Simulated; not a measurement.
# Sn4Pd: further runs on the relaxed cell, part 2 of 2

Aim: for Sn4Pd, relax it again with other functionals.

DFT PBE, scalar-relativistic, plane waves, PAW. Earlier steps stand in the parts before. Steps at another level of theory say so in their titles or inputs.

**3. The cell under PBE+D3(BJ)**

Contents of input.yaml:

```yaml
crystal:
  lattice:
    - [3.2778974312, -5.8298319594, 0.0]
    - [3.2778974312, 5.8298319594, 0.0]
    - [0.0, 0.0, 6.5203620425]
  atoms:
    - { symbol: Sn, position: [0.9559185147, 0.7054249466, 0.8294877013] }
    - { symbol: Sn, position: [0.0440814853, 0.2945750534, 0.8294877013] }
    - { symbol: Sn, position: [0.7054249466, 0.9559185147, 0.1705122987] }
    - { symbol: Sn, position: [0.2945750534, 0.0440814853, 0.1705122987] }
    - { symbol: Sn, position: [0.5440814853, 0.7945750534, 0.6705122987] }
    - { symbol: Sn, position: [0.4559185147, 0.2054249466, 0.6705122987] }
    - { symbol: Sn, position: [0.7945750534, 0.5440814853, 0.3294877013] }
    - { symbol: Sn, position: [0.2054249466, 0.4559185147, 0.3294877013] }
    - { symbol: Pd, position: [0.5, 0.5, 0.0] }
    - { symbol: Pd, position: [0.0, 0.0, 0.5] }
basis:
  ecutwfc: 420
kpoints:
  mp_grid: { grid: [6, 6, 6] }
hamiltonian:
  xc: pbe
  dispersion: d3bj
scf:
  occupations: { method: gaussian, width: 0.1 }
output:
  forces: true
  stress: true
  eigenvalues: true
relax:
  adjacent_minimum: "off"
  f_tol: 0.005
  max_steps: 50
  cell: { stress_tol: 0.05 }
```

Launch:

```
dft run input.yaml --threads 2 --pin off --max-ram 5120MiB --backend cpu --events-out ev --progress --plain --runs-dir out
```

Output:

```text
Warning: RAYON_NUM_THREADS=2 ignored (pool sized by the plan → 2); use --threads N
[... 4 set-up lines as earlier in the session ...]
Functional definition: PBE
  parameter kappa = 0.804
  parameter beta = 0.06672455060314922
  exchange = pbe_x(kappa = kappa, mu = beta*pi^2/3)
  correlation = pbe_c(beta = beta)
Crystal: 10 atoms, lattice volume = 249.203 Å³
Basis set: ecut = 420 eV, 4845 PW (Γ), exchange–correlation on 90×90×90 points (8 copies of the dense FFT grid, shifted against one another)
Bands: 89, of which v1, the nominal top of the filled ones, is band 74 counted from 1 (73 counted from 0)
[... 2 set-up lines as earlier in the session ...]
k-points: 52 of 216
[... 7 set-up lines as earlier in the session ...]
Functional: x = pbe(κ = 0.804, μ = 0.2195149727645171), c = pbe(β = 0.06672455060314922)
SCF iter   1: F=—  HF=-62145.894860 eV  |F-HF|=—  |Δ(HF+E_count)|=         —  Δρ=2.07e-3  dr2=7.09e-3  ethr=1.77e-3  ⟨swp⟩=6.4  Hψ=18389  notcnv=0  defer=62
preconditioner: auto → Kerker (q_TF=auto, 2.501 Å⁻¹)  [metal: Δε(μ)=0.017 eV  Ē_g=17.582 eV  σ=0.100 eV  W_gap=0.10  n_scr=70 (ndim 8)  ℏωp=27.0 eV  f_vac=0.000  D(μ)=3.32/eV (n_scr^D=20)]
SCF iter   2: F=—  HF=-62145.896119 eV  |F-HF|=—  |Δ(HF+E_count)|=   1.26e-3  Δρ=1.23e-3  dr2=2.80e-3  ethr=4.79e-6  ⟨swp⟩=2.9  Hψ=9427  notcnv=0  defer=71
SCF iter   3: F=—  HF=-62145.896536 eV  |F-HF|=—  |Δ(HF+E_count)|=   4.17e-4  Δρ=1.92e-4  dr2=1.06e-4  ethr=1.89e-6  ⟨swp⟩=2.0  Hψ=5587  notcnv=0  defer=71
SCF iter   4: F=—  HF=-62145.896536 eV  |F-HF|=—  |Δ(HF+E_count)|=   3.56e-7  Δρ=7.49e-5  dr2=1.16e-5  ethr=7.14e-8  ⟨swp⟩=3.0  Hψ=8179  notcnv=0  defer=71
SCF iter   5: F=—  HF=-62145.896429 eV  |F-HF|=—  |Δ(HF+E_count)|=   1.07e-4  Δρ=1.97e-5  dr2=1.48e-6  ethr=7.81e-9  ⟨swp⟩=2.0  Hψ=5576  notcnv=0  defer=71
SCF iter   6: F=—  HF=-62145.896429 eV  |F-HF|=—  |Δ(HF+E_count)|=   1.20e-7  Δρ=6.59e-6  dr2=1.80e-7  ethr=1.00e-9  ⟨swp⟩=2.0  Hψ=7668  notcnv=0  defer=71
SCF iter   7: F=-62145.896429 eV  HF=-62145.896429 eV  |F-HF|=9.81e-9  |Δ(HF+E_count)|=   1.28e-8  Δρ=1.68e-6  dr2=1.79e-8  ethr=6.76e-11  ⟨swp⟩=10.3  Hψ=19475  notcnv=0
SCF 1 converged in 7 iterations: F = -62145.896429 eV  dr2 = 1.79e-8
relax step   1: F+E_penalty+E_count = -62145.89642883 eV  Δ(F+E_penalty+E_count) = +0.000e0 eV  max|allowed force component| = 1.094e-2 eV/Å  Δτ_max = 0.0000 Å  P = -2.756 GPa  Ω = 249.203 Å³  (7 SCF iters, dr2 threshold 1.00e-7 eV, accepted)
Crystal: 10 atoms, lattice volume = 228.331 Å³
Basis set: ecut = 420 eV, 4465 PW (Γ), exchange–correlation on 90×90×90 points (8 copies of the dense FFT grid, shifted against one another)
Initial density: handed on by an earlier stage of this run
Initial wavefunctions: those handed on with the density
iter 1 solved again at ethr=5.34e-4 eV; its pass at ethr=3.10e-3 eV (dr2=7.91e-1 eV) is discarded
SCF iter   1: F=—  HF=-62146.037509 eV  |F-HF|=—  |Δ(HF+E_count)|=         —  Δρ=1.31e-2  dr2=7.97e-1  ethr=5.34e-4  ⟨swp⟩=2.3  Hψ=22639  notcnv=0  defer=1
preconditioner: auto → Kerker (q_TF=auto, 2.538 Å⁻¹)  [metal: Δε(μ)=0.023 eV  Ē_g=17.920 eV  σ=0.100 eV  W_gap=0.13  n_scr=70 (ndim 8)  ℏωp=28.2 eV  f_vac=0.000  D(μ)=3.43/eV (n_scr^D=20)]
SCF iter   2: F=—  HF=-62145.958163 eV  |F-HF|=—  |Δ(HF+E_count)|=   7.93e-2  Δρ=6.11e-3  dr2=2.19e-1  ethr=5.34e-4  ⟨swp⟩=1.8  Hψ=4746  notcnv=0
SCF iter   3: F=—  HF=-62145.927021 eV  |F-HF|=—  |Δ(HF+E_count)|=   3.11e-2  Δρ=1.51e-3  dr2=1.90e-2  ethr=1.48e-4  ⟨swp⟩=1.9  Hψ=4819  notcnv=0
SCF iter   4: F=—  HF=-62145.924233 eV  |F-HF|=—  |Δ(HF+E_count)|=   2.79e-3  Δρ=3.66e-4  dr2=4.19e-4  ethr=1.28e-5  ⟨swp⟩=2.0  Hψ=5851  notcnv=0  defer=1
SCF iter   5: F=—  HF=-62145.924107 eV  |F-HF|=—  |Δ(HF+E_count)|=   1.26e-4  Δρ=8.19e-5  dr2=3.28e-5  ethr=2.83e-7  ⟨swp⟩=2.0  Hψ=5626  notcnv=0  defer=1
SCF iter   6: F=—  HF=-62145.924105 eV  |F-HF|=—  |Δ(HF+E_count)|=   2.15e-6  Δρ=2.06e-5  dr2=1.58e-6  ethr=2.22e-8  ⟨swp⟩=2.0  Hψ=5402  notcnv=0  defer=1
SCF iter   7: F=-62145.924105 eV  HF=-62145.924105 eV  |F-HF|=7.77e-8  |Δ(HF+E_count)|=   2.99e-9  Δρ=8.10e-6  dr2=1.98e-7  ethr=6.76e-10  ⟨swp⟩=10.4  Hψ=21464  notcnv=0
SCF 2 converged in 7 iterations: F = -62145.924105 eV  dr2 = 1.98e-7
relax step   2: F+E_penalty+E_count = -62145.92410485 eV  Δ(F+E_penalty+E_count) = -2.768e-2 eV  max|allowed force component| = 6.633e-2 eV/Å  Δτ_max = 0.0431 Å  P = +2.881 GPa  Ω = 228.331 Å³  energy of the carried Pulay correction = +6.024e-3 eV  (7 SCF iters, dr2 threshold 1.00e-6 eV, accepted)
Crystal: 10 atoms, lattice volume = 238.667 Å³
Basis set: ecut = 420 eV, 4645 PW (Γ), exchange–correlation on 90×90×90 points (8 copies of the dense FFT grid, shifted against one another)
iter 1 solved again at ethr=1.37e-4 eV; its pass at ethr=3.10e-3 eV (dr2=2.03e-1 eV) is discarded
SCF iter   1: F=—  HF=-62146.035897 eV  |F-HF|=—  |Δ(HF+E_count)|=         —  Δρ=6.37e-3  dr2=2.05e-1  ethr=1.37e-4  ⟨swp⟩=2.0  Hψ=22055  notcnv=0
preconditioner: auto → Kerker (q_TF=auto, 2.519 Å⁻¹)  [metal: Δε(μ)=0.009 eV  Ē_g=17.767 eV  σ=0.100 eV  W_gap=0.05  n_scr=70 (ndim 8)  ℏωp=27.6 eV  f_vac=0.000  D(μ)=3.50/eV (n_scr^D=20)]
SCF iter   2: F=—  HF=-62146.013267 eV  |F-HF|=—  |Δ(HF+E_count)|=   2.26e-2  Δρ=2.94e-3  dr2=5.61e-2  ethr=1.37e-4  ⟨swp⟩=1.0  Hψ=4628  notcnv=0
SCF iter   3: F=—  HF=-62146.005044 eV  |F-HF|=—  |Δ(HF+E_count)|=   8.22e-3  Δρ=6.75e-4  dr2=3.82e-3  ethr=3.79e-5  ⟨swp⟩=2.0  Hψ=5115  notcnv=0
SCF iter   4: F=—  HF=-62146.004398 eV  |F-HF|=—  |Δ(HF+E_count)|=   6.46e-4  Δρ=1.51e-4  dr2=1.38e-4  ethr=2.58e-6  ⟨swp⟩=2.0  Hψ=5691  notcnv=0
SCF iter   5: F=—  HF=-62146.004284 eV  |F-HF|=—  |Δ(HF+E_count)|=   1.14e-4  Δρ=4.15e-5  dr2=1.13e-5  ethr=9.34e-8  ⟨swp⟩=2.0  Hψ=5962  notcnv=0
SCF iter   6: F=-62146.004283 eV  HF=-62146.004283 eV  |F-HF|=3.29e-7  |Δ(HF+E_count)|=   8.59e-7  Δρ=1.48e-5  dr2=7.28e-7  ethr=6.76e-10  ⟨swp⟩=8.8  Hψ=22596  notcnv=0
SCF 3 converged in 6 iterations: F = -62146.004283 eV  dr2 = 7.28e-7
relax step   3: F+E_penalty+E_count = -62146.00428289 eV  Δ(F+E_penalty+E_count) = -8.018e-2 eV  max|allowed force component| = 1.478e-2 eV/Å  Δτ_max = 0.0237 Å  P = -0.255 GPa  Ω = 238.667 Å³  energy of the carried Pulay correction = +2.976e-3 eV  (6 SCF iters, dr2 threshold 1.00e-6 eV, accepted)
Crystal: 10 atoms, lattice volume = 237.713 Å³
Basis set: ecut = 420 eV, 4613 PW (Γ), exchange–correlation on 90×90×90 points (8 copies of the dense FFT grid, shifted against one another)
iter 1 solved again at ethr=1.04e-6 eV; its pass at ethr=3.10e-3 eV (dr2=1.54e-3 eV) is discarded
SCF iter   1: F=—  HF=-62146.006004 eV  |F-HF|=—  |Δ(HF+E_count)|=         —  Δρ=5.99e-4  dr2=1.76e-3  ethr=1.04e-6  ⟨swp⟩=2.1  Hψ=19971  notcnv=0
preconditioner: auto → Kerker (q_TF=auto, 2.521 Å⁻¹)  [metal: Δε(μ)=0.022 eV  Ē_g=17.769 eV  σ=0.100 eV  W_gap=0.12  n_scr=70 (ndim 8)  ℏωp=27.7 eV  f_vac=0.000  D(μ)=3.46/eV (n_scr^D=20)]
SCF iter   2: F=—  HF=-62146.005830 eV  |F-HF|=—  |Δ(HF+E_count)|=   1.74e-4  Δρ=2.73e-4  dr2=4.65e-4  ethr=1.04e-6  ⟨swp⟩=1.1  Hψ=4634  notcnv=0
SCF iter   3: F=—  HF=-62146.005759 eV  |F-HF|=—  |Δ(HF+E_count)|=   7.08e-5  Δρ=7.46e-5  dr2=4.79e-5  ethr=3.14e-7  ⟨swp⟩=1.6  Hψ=4726  notcnv=0
SCF iter   4: F=—  HF=-62146.005657 eV  |F-HF|=—  |Δ(HF+E_count)|=   1.03e-4  Δρ=2.10e-5  dr2=1.48e-6  ethr=3.24e-8  ⟨swp⟩=2.0  Hψ=5410  notcnv=0
iter 5 did not close the SCF: its close was put off for the readings that it lacked (scf_convergence_deferred on its scf_iter line)
SCF iter   5: F=-62146.005656 eV  HF=-62146.005656 eV  |F-HF|=1.05e-7  |Δ(HF+E_count)|=   3.15e-7  Δρ=5.65e-6  dr2=1.47e-7  ethr=1.00e-9  ⟨swp⟩=2.0  Hψ=5967  notcnv=0
SCF iter   6: F=-62146.005656 eV  HF=-62146.005656 eV  |F-HF|=5.98e-9  |Δ(HF+E_count)|=   1.68e-8  Δρ=1.68e-6  dr2=1.08e-8  ethr=9.96e-11  ⟨swp⟩=4.2  Hψ=18818  notcnv=0
SCF 4 converged in 6 iterations: F = -62146.005656 eV  dr2 = 1.08e-8
relax step   4: F+E_penalty+E_count = -62146.00565644 eV  Δ(F+E_penalty+E_count) = -1.374e-3 eV  max|allowed force component| = 3.132e-3 eV/Å  Δτ_max = 0.0033 Å  P = -0.021 GPa  Ω = 237.713 Å³  energy of the carried Pulay correction = +3.252e-3 eV  (6 SCF iters, dr2 threshold 2.18e-7 eV, accepted)
Initial wavefunctions: pseudopotential atomic-orbital guess (no wavefunctions were taken with the density)
iter 1 solved again at ethr=1.41e-8 eV; its pass at ethr=3.10e-3 eV (dr2=2.08e-5 eV) is discarded
SCF iter   1: F=—  HF=-62146.002354 eV  |F-HF|=—  |Δ(HF+E_count)|=         —  Δρ=6.76e-5  dr2=1.88e-6  ethr=1.41e-8  ⟨swp⟩=4.0  Hψ=32593  notcnv=0
preconditioner: auto → Kerker (q_TF=auto, 2.521 Å⁻¹)  [metal: Δε(μ)=0.021 eV  Ē_g=17.770 eV  σ=0.100 eV  W_gap=0.12  n_scr=70 (ndim 8)  ℏωp=27.7 eV  f_vac=0.000  D(μ)=3.47/eV (n_scr^D=20)]
SCF iter   2: F=—  HF=-62146.002271 eV  |F-HF|=—  |Δ(HF+E_count)|=   8.23e-5  Δρ=3.38e-5  dr2=4.85e-7  ethr=1.27e-9  ⟨swp⟩=2.0  Hψ=8429  notcnv=0
SCF iter   3: F=—  HF=-62146.002272 eV  |F-HF|=—  |Δ(HF+E_count)|=   6.97e-7  Δρ=7.79e-6  dr2=5.04e-8  ethr=3.27e-10  ⟨swp⟩=2.0  Hψ=8375  notcnv=0
SCF iter   4: F=—  HF=-62146.002272 eV  |F-HF|=—  |Δ(HF+E_count)|=   3.57e-8  Δρ=7.18e-7  dr2=2.62e-9  ethr=3.40e-11  ⟨swp⟩=2.0  Hψ=5987  notcnv=0
SCF iter   5: F=—  HF=-62146.002272 eV  |F-HF|=—  |Δ(HF+E_count)|=  5.89e-10  Δρ=2.41e-7  dr2=4.53e-10  ethr=1.77e-12  ⟨swp⟩=2.1  Hψ=5272  notcnv=0
SCF iter   6: F=—  HF=-62146.002272 eV  |F-HF|=—  |Δ(HF+E_count)|=  5.82e-11  Δρ=1.40e-7  dr2=1.06e-10  ethr=1.00e-12  ⟨swp⟩=6.1  Hψ=16153  notcnv=0
SCF iter   7: F=-62146.002272 eV  HF=-62146.002272 eV  |F-HF|=2.91e-11  |Δ(HF+E_count)|=  2.91e-11  Δρ=3.15e-8  dr2=2.00e-12  ethr=1.00e-12  ⟨swp⟩=4.4  Hψ=13802  notcnv=0
SCF 5 converged in 7 iterations: F = -62146.002272 eV  dr2 = 2.00e-12
relax step   5: F+E_penalty+E_count = -62146.00227218 eV  Δ(F+E_penalty+E_count) = +3.384e-3 eV  max|allowed force component| = 3.275e-3 eV/Å  Δτ_max = 0.0000 Å  P = -0.016 GPa  Ω = 237.713 Å³  stress off target by 3.01e-2 GPa  SCF on the basis re-selected at this cell (its energy is not comparable with the rows above)  (7 SCF iters)
basis re-selected at this cell: Δ(F+E_penalty+E_count) = +3.384e-3 eV, ΔP = +0.005 GPa vs the last step (what re-selecting the basis moved, of the pressure what is left beyond the Pulay correction that the steps carried, after the strain that the cell walked since its last selection, with what the two solves' SCF thresholds leave and, on support functions, any second-order correction that the steps lacked; it is no measure of the basis error at this ecutwfc). This SCF's stress stands 3.01e-2 GPa from its target on what of the cell is left free (relax.cell.stress_tol is 5.00e-2 GPa) and its largest allowed force component is 3.27e-3 eV/Å (relax.f_tol is 5.00e-3 eV/Å): within both
SCF converged after 7 iterations
Free energy (F): -62146.002272 eV
Harris-Foulkes:  -62146.002272 eV  (|F-HF|=2.91e-11)
Internal energy: -62145.984908 eV  (E = F + TS)
E sigma→0 (E₀):  -62145.993590 eV
Entropy (-TS):   -0.017364 eV (-1.736 meV/atom)
Fermi energy:    12.545479 eV
--- Per-component energies (eV) ---
  E_band       = -1032.968025
  E_kinetic    = 2526.131864
  E_local      = -11937.393418  (includes V_loc(G=0)·N_el)
  E_nonlocal   = 174.240700
  E_hartree    = 6451.713226
  E_xc         = -3401.714488
  E_vxc        = -1196.955113  (∫ρ·V_xc dr)
  E_paw        = -40591.862340  (= ΣΔE_a)
  E_vpaw       = -3502.418921  (= ΣTr[D̂ρ^β])
  E_aug_tail   = 0.000411  (compensation charges beyond the density's cutoff)
  E_ewald      = -15362.738365
  E_disp       = -4.362497  (pairwise vdW)
  E_smearing   = -0.017364  (= −TS)
  E_closure    = -0.000000  (closes the sum)
  Σ components = -62146.002272   (vs F -62146.002272, Δ=0.00e0)
--- Forces (eV/Å), atoms counted from 1 ---
  atom   1  Sn     0.00327459    -0.00228645     0.00065374
  atom   2  Sn    -0.00327459     0.00228645     0.00065374
  atom   3  Sn     0.00327459     0.00228645    -0.00065374
  atom   4  Sn    -0.00327459    -0.00228645    -0.00065374
  atom   5  Sn    -0.00327459     0.00228645    -0.00065374
  atom   6  Sn     0.00327459    -0.00228645    -0.00065374
  atom   7  Sn    -0.00327459    -0.00228645     0.00065374
  atom   8  Sn     0.00327459     0.00228645     0.00065374
  atom   9  Pd    -0.00000000    -0.00000000     0.00000000
  atom  10  Pd     0.00000000     0.00000000     0.00000000
  max |Σ_I F_I| component: 3.47e-17 eV/Å
--- Stress (GPa, compression-positive) ---
       -0.004440       0.000000       0.000000
        0.000000      -0.030122      -0.000000
        0.000000      -0.000000      -0.013343
  P = ⅓ Tr σ = -0.0160 GPa (-0.160 kbar)
--- Band table (eV; the first three rows and the last of 52) ---
  k-point 0: bands = ["-72.4943", "-72.4943", "-38.2690", "-38.2687", "-38.2654", "-38.2651", "-38.1691", "-38.1690", "-9.0605", "-9.0587", "-9.0379", "-9.0099", "-8.9956", "-8.9948", "-8.9942", "-8.9833", "-8.9758", "-8.9690", "-8.9600", "-8.9598", "-8.9370", "-8.9294", "-8.9282", "-8.9166", "-8.9149", "-8.9133", "-8.9050", "-8.8977", "-8.8942", "-8.8928", "-8.8781", "-8.8774", "-8.8616", "-8.8606", "-8.8485", "-8.8364", "-8.8360", "-8.8281", "-8.8255", "-8.8225", "-8.8216", "-8.8213", "-8.8061", "-8.7992", "-8.7920", "-8.7760", "-8.7606", "-8.7491", "1.3900", "4.5833", "5.0927", "5.3343", "5.3768", "5.6516", "6.3423", "7.0330", "7.1879", "7.7708", "7.8231", "8.3715", "8.3932", "8.9360", "9.0420", "9.1085", "9.3652", "9.6487", "9.9952", "10.0035", "10.3216", "10.3277", "10.5586", "10.6220", "11.7315", "12.0681", "12.2365", "12.3126", "12.6276", "12.8158", "13.5319", "15.9816", "16.3760", "17.0930", "17.4130", "17.6942", "17.7401", "18.5613", "18.5686", "18.7430", "19.0113"]
  k-point 1: bands = ["-72.4943", "-72.4943", "-38.2690", "-38.2687", "-38.2654", "-38.2652", "-38.1691", "-38.1690", "-9.0611", "-9.0592", "-9.0341", "-9.0103", "-9.0043", "-8.9982", "-8.9912", "-8.9873", "-8.9790", "-8.9699", "-8.9616", "-8.9466", "-8.9415", "-8.9289", "-8.9214", "-8.9188", "-8.9128", "-8.9093", "-8.9063", "-8.8975", "-8.8963", "-8.8906", "-8.8809", "-8.8732", "-8.8611", "-8.8575", "-8.8502", "-8.8483", "-8.8428", "-8.8303", "-8.8287", "-8.8189", "-8.8161", "-8.8124", "-8.8067", "-8.7964", "-8.7932", "-8.7754", "-8.7598", "-8.7506", "1.4958", "3.8818", "5.3843", "5.4571", "5.6587", "5.7176", "6.2424", "6.8581", "7.2914", "7.8867", "8.0180", "8.3215", "8.4158", "8.8267", "9.0806", "9.1590", "9.3157", "9.6352", "9.9111", "9.9204", "10.0674", "10.2013", "10.2432", "10.3007", "11.2401", "12.3593", "12.8378", "12.9252", "12.9503", "13.7693", "13.9904", "15.8853", "16.0915", "16.5093", "17.0277", "17.6886", "17.7505", "18.3441", "18.3517", "18.6433", "18.7144"]
  k-point 2: bands = ["-72.4943", "-72.4943", "-38.2689", "-38.2688", "-38.2654", "-38.2652", "-38.1691", "-38.1690", "-9.0620", "-9.0604", "-9.0237", "-9.0131", "-9.0126", "-9.0032", "-8.9940", "-8.9926", "-8.9841", "-8.9726", "-8.9580", "-8.9439", "-8.9307", "-8.9292", "-8.9212", "-8.9199", "-8.9070", "-8.9068", "-8.9001", "-8.8989", "-8.8975", "-8.8873", "-8.8859", "-8.8690", "-8.8640", "-8.8616", "-8.8535", "-8.8529", "-8.8457", "-8.8340", "-8.8313", "-8.8139", "-8.8101", "-8.8052", "-8.8030", "-8.7962", "-8.7938", "-8.7791", "-8.7573", "-8.7523", "1.8115", "3.0362", "5.5288", "5.6830", "5.9077", "6.0094", "6.0653", "6.5355", "7.5919", "7.6040", "8.3840", "8.5028", "8.5498", "8.6046", "9.0745", "9.1991", "9.4244", "9.4684", "9.5209", "9.7100", "9.8169", "10.0813", "10.1283", "10.2813", "10.4296", "12.8749", "13.6151", "13.9306", "14.1572", "14.9498", "15.0509", "15.3140", "16.3520", "16.4347", "16.7617", "16.8065", "16.8964", "17.2666", "17.6931", "17.7406", "18.6626"]
  k-point 51: bands = ["-72.4943", "-72.4943", "-38.2689", "-38.2689", "-38.2653", "-38.2653", "-38.1691", "-38.1691", "-9.0473", "-9.0473", "-9.0216", "-9.0216", "-8.9861", "-8.9861", "-8.9691", "-8.9691", "-8.9680", "-8.9680", "-8.9424", "-8.9424", "-8.9422", "-8.9422", "-8.9286", "-8.9286", "-8.9107", "-8.9107", "-8.9087", "-8.9087", "-8.8843", "-8.8843", "-8.8839", "-8.8839", "-8.8726", "-8.8726", "-8.8431", "-8.8431", "-8.8398", "-8.8398", "-8.8271", "-8.8271", "-8.8211", "-8.8211", "-8.7977", "-8.7977", "-8.7932", "-8.7932", "-8.7766", "-8.7766", "3.3180", "3.3180", "3.6326", "3.6326", "5.2148", "5.2148", "6.6605", "6.6605", "8.0113", "8.0113", "8.6815", "8.6815", "8.8689", "8.8689", "8.9551", "8.9551", "9.3065", "9.3065", "10.6756", "10.6756", "11.4107", "11.4107", "11.7775", "11.7775", "12.3798", "12.3798", "13.1325", "13.1325", "13.5454", "13.5454", "14.1006", "14.1006", "14.7715", "14.7715", "15.0122", "15.0122", "16.3969", "16.3969", "17.6729", "17.6729", "17.7337"]
--- Relaxed structure (4 steps of the walk, 4 accepted, 1 SCFs on fresh bases) ---
  F+E_penalty+E_count = -62146.00227218 eV   max|allowed force component| = 3.275e-3 eV/Å   (the final SCF, on the basis selected at the relaxed cell)
  cell:  # Å, volume = 237.7131 Å³
    - [3.2333745559357188, -5.724754386106572, 5.241229350961741e-18]
    - [3.2333745559357188, 5.724754386106572, 5.24122935096175e-18]
    - [1.04258030134692e-17, 5.1884126541807405e-33, 6.421111947477489]
  atoms:
    - { symbol: Sn, position: [0.9594368869576051, 0.7060326425450838, 0.8306502379464519] }
    - { symbol: Sn, position: [0.040563113042394794, 0.29396735745491603, 0.8306502379464519] }
    - { symbol: Sn, position: [0.7060326425450838, 0.9594368869576051, 0.169349762053548] }
    - { symbol: Sn, position: [0.29396735745491603, 0.040563113042394794, 0.169349762053548] }
    - { symbol: Sn, position: [0.5405631130423948, 0.7939673574549161, 0.6693497620535479] }
    - { symbol: Sn, position: [0.4594368869576052, 0.20603264254508394, 0.6693497620535479] }
    - { symbol: Sn, position: [0.7939673574549161, 0.5405631130423948, 0.3306502379464519] }
    - { symbol: Sn, position: [0.20603264254508394, 0.4594368869576052, 0.3306502379464519] }
    - { symbol: Pd, position: [0.5, 0.5, -2.3279122103743107e-20] }
    - { symbol: Pd, position: [-1.6975065889288233e-20, -1.2855998086139215e-19, 0.49999999999999994] }
```

Wall time 3.2 min (2 threads of Arm Neoverse V1, shared host); peak memory 1.1 GiB.

Step by step:

| step | energy from step 1 (eV/cell) | largest force component (eV/Å) | pressure (GPa) | volume (Å³) |
| --- | --- | --- | --- | --- |
| 1 | 0.0000 | 0.0109 | -2.76 | 249.20 |
| 2 | -0.0277 | 0.0663 | 2.88 | 228.33 |
| 3 | -0.1079 | 0.0148 | -0.26 | 238.67 |
| 4 | -0.1092 | 0.0031 | -0.02 | 237.71 |
| 5 | -0.1058 | 0.0033 | -0.02 | 237.71 |

Step 1 is the start. Step 5 repeats the geometry before it on a plane-wave basis chosen anew for that cell, so its energy need not be comparable with the rows above.

Lengths and angles in the start's conventional setting:

|  | before | after | change |
| --- | --- | --- | --- |
| a (Å) | 6.556 | 6.467 | -1.4 % |
| b (Å) | 11.660 | 11.450 | -1.8 % |
| c (Å) | 6.520 | 6.421 | -1.5 % |
| volume (Å³/atom) | 24.92 | 23.77 | -4.6 % |
| shortest distance (Å) | 2.825 | 2.790 | -1.2 % |
| space group (0.01 Å) | Ccce | Ccce | same |

Forces and stress were held to the start's 8 operations: a distortion of lower symmetry was not tested.

**4. One structure, several functionals**

Lengths are those of the vectors of the cell that was run.

```
functional  a (Å)  b (Å)  c (Å)  volume (Å³/atom)  against the listed cell  gap on the mesh (eV)
       PBE  6.688  6.688  6.520             24.92                   +5.8 %                  0.00
    PBEsol  6.562  6.562  6.399             23.57                   +0.1 %                  0.00
PBE+D3(BJ)  6.575  6.575  6.421             23.77                   +0.9 %                  0.00
```

**5. Reading**

This closing draws on all 2 parts.

The volumes rise in the order PBEsol, PBE+D3(BJ), PBE, over 5.7 %. PBEsol comes nearest to the reported cell (+0.1 %).
